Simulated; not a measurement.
# C₂H₈GeS: one molecule under many settings, part 2 of 2

Gaussian basis; the settings change from run to run. Earlier steps stand in the parts before.

## (8) r2SCAN/x2c-TZVPPall

This run has multiplicity 3, density fitting with def2-universal-jkfit, D3(BJ) dispersion, relativity set to scalar.

Input file in.yaml:

```yaml
crystal:
  periodic: [false, false, false]
  atoms:
    - {symbol: C, position_ang: [-0.728217, 1.016250, -1.291494]}
    - {symbol: Ge, position_ang: [-0.449888, -0.140892, 0.249948]}
    - {symbol: C, position_ang: [1.348557, 0.035014, 0.983959]}
    - {symbol: S, position_ang: [-0.753899, -2.216458, -0.527693]}
    - {symbol: H, position_ang: [-1.734048, 0.883701, -1.690765]}
    - {symbol: H, position_ang: [-0.600755, 2.060884, -1.002124]}
    - {symbol: H, position_ang: [-0.004745, 0.778562, -2.072672]}
    - {symbol: H, position_ang: [-1.501156, 0.132932, 1.347149]}
    - {symbol: H, position_ang: [1.510128, 1.052405, 1.346657]}
    - {symbol: H, position_ang: [1.490941, -0.657088, 1.814733]}
    - {symbol: H, position_ang: [2.085706, -0.189284, 0.212073]}
    - {symbol: H, position_ang: [-0.585625, -2.811226, 0.664329]}
basis:
  gaussian: {orbitals: x2c-TZVPPall, fitting: {mean_field: def2-universal-jkfit}}
magnetization: {spin_polarized: true, initial_magnetization: 2}
hamiltonian: {xc: {name: r2SCAN}, dispersion: d3bj, pseudopotentials: {relativity: scalar}}
```

Run with:

```bash
$ dft run in.yaml --threads 4 --pin off --events-out ev --progress --plain --max-ram 10444MiB
```

Output:

```text
Warning: the engine holds no damping parameters fitted to this dispersion correction and functional, so the run takes those fitted to r2scan beside the three-body term, which d3bj leaves out (hamiltonian.dispersion, under Limitations)
Functional definition: r2SCAN
  name "r2SCAN"
  cite "Furness, Kaplan, Ning, Perdew & Sun, J. Phys. Chem. Lett. 11, 8208 (2020) doi:10.1021/acs.jpclett.0c02405"
  cite "Furness, Kaplan, Ning, Perdew & Sun, J. Phys. Chem. Lett. 11, 9248 (2020) doi:10.1021/acs.jpclett.0c03077"
  parent r2scan
  parameter k0 = 0.174
  parameter k1 = 0.065
  parameter a1 = 4.9479
  exchange = r2scan_x(k0 = k0, k1 = k1, a1 = a1)
  correlation = r2scan_c
688 factors; integrals over basis functions are off by at most 1.3e0 eV
mean field evaluation 1: about -70159.0358 eV, gradient 6.0e1 eV
mean field evaluation 2: about -70115.2415 eV, gradient 9.4e1 eV
mean field evaluation 4: about -70173.5683 eV, gradient 2.0e1 eV
mean field evaluation 8: about -70176.4795 eV, gradient 7.2e-1 eV
mean field evaluation 16: about -70176.4842 eV, gradient 1.8e-2 eV
mean field evaluation 32: about -70176.3585 eV, gradient 7.0e-1 eV
mean field -70176.48418136 eV, -2578.9382263355 hartree, gradient 2.3e-5 eV, S^2 2.008745; 7 other end points of the search recorded, 0 dependent functions left out
reference -70176.48419725 eV, -2578.9382269194 hartree; 35, 33 occupied and 229, 231 virtual orbitals, 688 factors
Total energy: -70176.56195368 eV, -2578.9410844157 hartree
Relativity: scalar
```

It took 9.5 s on 4 threads of Intel Xeon 6975P-C, shared host; peak memory 0.65 GiB.

⟨S²⟩ 2.009.

## (9) B97/def2-TZVPD

in.yaml: that of step 8 with these lines changed.

```diff
@@ -16,4 +16,4 @@
 basis:
-  gaussian: {orbitals: x2c-TZVPPall, fitting: {mean_field: def2-universal-jkfit}}
-magnetization: {spin_polarized: true, initial_magnetization: 2}
-hamiltonian: {xc: {name: r2SCAN}, dispersion: d3bj, pseudopotentials: {relativity: scalar}}
+  gaussian: {orbitals: def2-TZVPD}
+hamiltonian: {xc: {name: B97}}
+output: {forces: true}
```

Same command.

Output:

```text
Functional definition: B97
  name "B97"
  cite "Becke, J. Chem. Phys. 107, 8554 (1997) doi:10.1063/1.475007"
  parameter cx = 0.1943
  parameter cx0 = 0.8094
  parameter cx1 = 0.5073
  parameter cx2 = 0.7481
  parameter css0 = 0.1737
  parameter css1 = 2.3487
  parameter css2 = -2.4868
  parameter cos0 = 0.9454
  parameter cos1 = 0.7471
  parameter cos2 = -4.5961
  exchange = spin_sum(e_x_unif_s*poly(b97_u_x, cx0, cx1, cx2)) + cx*exact_x
  correlation = spin_sum(e_c_pw_same_spin*poly(b97_u_same, css0, css1, css2))
      + integral(e_c_pw_opposite_spin*poly(b97_u_opposite, cos0, cos1, cos2))
1466 factors; their error is unknown
mean field evaluation 1: about -69544.7748 eV, gradient 7.1e1 eV
mean field evaluation 2: about -69538.5467 eV, gradient 8.3e1 eV
mean field evaluation 4: about -69555.6432 eV, gradient 2.8e0 eV
mean field evaluation 8: about -69555.6563 eV, gradient 5.0e-2 eV
mean field evaluation 16: about -69555.8362 eV, gradient 2.0e-4 eV
mean field -69555.83615025 eV, -2556.1298318827 hartree, gradient 4.0e-5 eV, S^2 0.000000; 0 other end points of the search recorded, 0 dependent functions left out
the calculation of the forces begins
reference -69555.83619197 eV, -2556.1298334158 hartree; 34, 34 occupied and 212, 212 virtual orbitals, 1466 factors
Total energy: -69555.83619197 eV, -2556.1298334158 hartree
Atom 0 at    -0.728217     1.016250    -1.291494 Å, force    -0.035941     0.106458    -0.134650 eV/Å
Atom 1 at    -0.449888    -0.140892     0.249948 Å, force    -0.095586     0.087021     0.140620 eV/Å
Atom 2 at     1.348557     0.035014     0.983959 Å, force     0.153179     0.017071     0.072834 eV/Å
Atom 3 at    -0.753899    -2.216458    -0.527693 Å, force    -0.060836    -0.254542    -0.143379 eV/Å
Atom 4 at    -1.734048     0.883701    -1.690765 Å, force    -0.048524     0.008465    -0.031959 eV/Å
Atom 5 at    -0.600755     2.060884    -1.002124 Å, force     0.003526     0.058657     0.001298 eV/Å
Atom 6 at    -0.004745     0.778562    -2.072672 Å, force     0.030808     0.003392    -0.050601 eV/Å
Atom 7 at    -1.501156     0.132932     1.347149 Å, force    -0.047088     0.013758     0.048730 eV/Å
Atom 8 at     1.510128     1.052405     1.346657 Å, force     0.021134     0.051956     0.022982 eV/Å
Atom 9 at     1.490941    -0.657088     1.814733 Å, force     0.022381    -0.029176     0.046097 eV/Å
Atom 10 at     2.085706    -0.189284     0.212073 Å, force     0.053029    -0.005170    -0.026338 eV/Å
Atom 11 at    -0.585625    -2.811226     0.664329 Å, force     0.003918    -0.057891     0.054366 eV/Å
Dipole moment:     0.161112     0.312859     0.164087 e Å
```

Run time: 4.8 s. Hardware: 4 threads of Intel Xeon 6975P-C, shared host; peak memory 0.87 GiB.

Largest force 0.298 eV/Å, dipole 1.86 D.

## (10) SVWN5/aug-cc-pVDZ

Options: charge -1, multiplicity 2, restricted open-shell orbitals, atoms shaken by 0.15 Å, a point charge of 2.00 e beside it.

Input file in.yaml:

```yaml
crystal:
  periodic: [false, false, false]
  atoms:
    - {symbol: C, position_ang: [-0.852721, 1.037386, -1.193292]}
    - {symbol: Ge, position_ang: [-0.425426, -0.090308, 0.258985]}
    - {symbol: C, position_ang: [1.228496, -0.026419, 1.257223]}
    - {symbol: S, position_ang: [-0.732270, -2.079358, -0.474171]}
    - {symbol: H, position_ang: [-1.938665, 0.700524, -1.787643]}
    - {symbol: H, position_ang: [-0.573176, 2.150468, -1.105758]}
    - {symbol: H, position_ang: [0.074416, 0.789594, -2.294698]}
    - {symbol: H, position_ang: [-1.657254, 0.299645, 1.319249]}
    - {symbol: H, position_ang: [1.324631, 0.826876, 1.401281]}
    - {symbol: H, position_ang: [1.333825, -0.620412, 1.720521]}
    - {symbol: H, position_ang: [2.104296, -0.057782, 0.289450]}
    - {symbol: H, position_ang: [-0.630620, -2.853844, 0.386793]}
basis:
  gaussian: {orbitals: aug-cc-pVDZ, point_charges: [{charge: 2.00, position_ang: [7.048, 0.901, -0.808]}]}
total_charge: -1
magnetization: {spin_polarized: false, initial_magnetization: 1}
hamiltonian: {xc: {name: SVWN5}}
```

Same command.

Output:

```text
Functional definition: SVWN5
  name "SVWN5"
  cite "Dirac, Proc. Camb. Phil. Soc. 26, 376 (1930) doi:10.1017/S0305004100016108"
  cite "Slater, Phys. Rev. 81, 385 (1951) doi:10.1103/PhysRev.81.385"
  cite "Vosko, Wilk & Nusair, Can. J. Phys. 58, 1200 (1980) doi:10.1139/p80-159"
  exchange = slater_x
  correlation = vwn5_c
1771 factors; their error is unknown
mean field evaluation 1: about -69397.2190 eV, gradient 8.0e1 eV
mean field evaluation 2: about -69351.4059 eV, gradient 1.2e2 eV
mean field evaluation 4: about -69412.4178 eV, gradient 1.5e1 eV
mean field evaluation 8: about -69413.0696 eV, gradient 1.2e-1 eV
mean field evaluation 16: about -69413.0274 eV, gradient 1.3e-3 eV
mean field -69413.02739084 eV, -2550.8817067737 hartree, gradient 2.8e-5 eV, S^2 0.750000; 0 other end points of the search recorded, 0 dependent functions left out
reference -69413.02745354 eV, -2550.8817090778 hartree; 35, 34 occupied and 146, 147 virtual orbitals, 1771 factors
Total energy: -69413.02745354 eV, -2550.8817090778 hartree
```

It took 1.4 s on 4 threads of Intel Xeon 6975P-C, shared host; peak memory 0.5 GiB.

## (11) The runs in one table

```
                level  charge  multiplicity              geometry  functions  energy (eV)   time
   B3LYP/x2c-TZVPPall       0             1               relaxed        264   -70186.607  4.2 s
           B97/6-31G*       0             1               relaxed        100   -69546.289  7.5 s
      r2SCAN/def2-SVP       1             2               relaxed        118   -69532.820    6 s
CAM-B3LYP/def2-mTZVPP       0             1               relaxed        141   -69562.375  1.1 s
   wPBEh/ANO-RCC-VTZP       1             2  shaken, point charge        249   -70164.906  3 min
  PBE-QIDH/def2-TZVPP       0             1                scaled        264   -69534.822  3.6 s
  r2SCAN/x2c-TZVPPall       0             3               relaxed        264   -70176.562  9.5 s
       B97/def2-TZVPD       0             1               relaxed        246   -69555.836  4.8 s
    SVWN5/aug-cc-pVDZ      -1             2  shaken, point charge        181   -69413.027  1.4 s
```

## (12) Outcome

What follows sums up all 2 parts.

| quantity | value |
| --- | --- |
| runs | 9 |
| quickest | CAM-B3LYP/def2-mTZVPP, 1.1 s |
| slowest | wPBEh/ANO-RCC-VTZP, 3 min |
| spread of total energies, same state and geometry | 640.3 eV |
| dipole, same state and geometry | 1.79 to 2.17 D |

In words: wPBEh/ANO-RCC-VTZP took 164 times as long as CAM-B3LYP/def2-mTZVPP. The jobs differ in tasks and options as well as level. The totals spread over 640 eV; they can't be compared across methods or bases. Some of these runs are scalar-relativistic and others not, which shifts the totals of all-electron atoms past neon by several eV an atom and more; core potentials, where a basis has them, take the core out of the total altogether. At the PBE0-D4/def2-TZVP geometry and in the same state, the sound runs without point charges leave forces up to 0.41 eV/Å (B97/6-31G*). At that geometry and state the dipole changes by 21 % between the lowest and highest value.
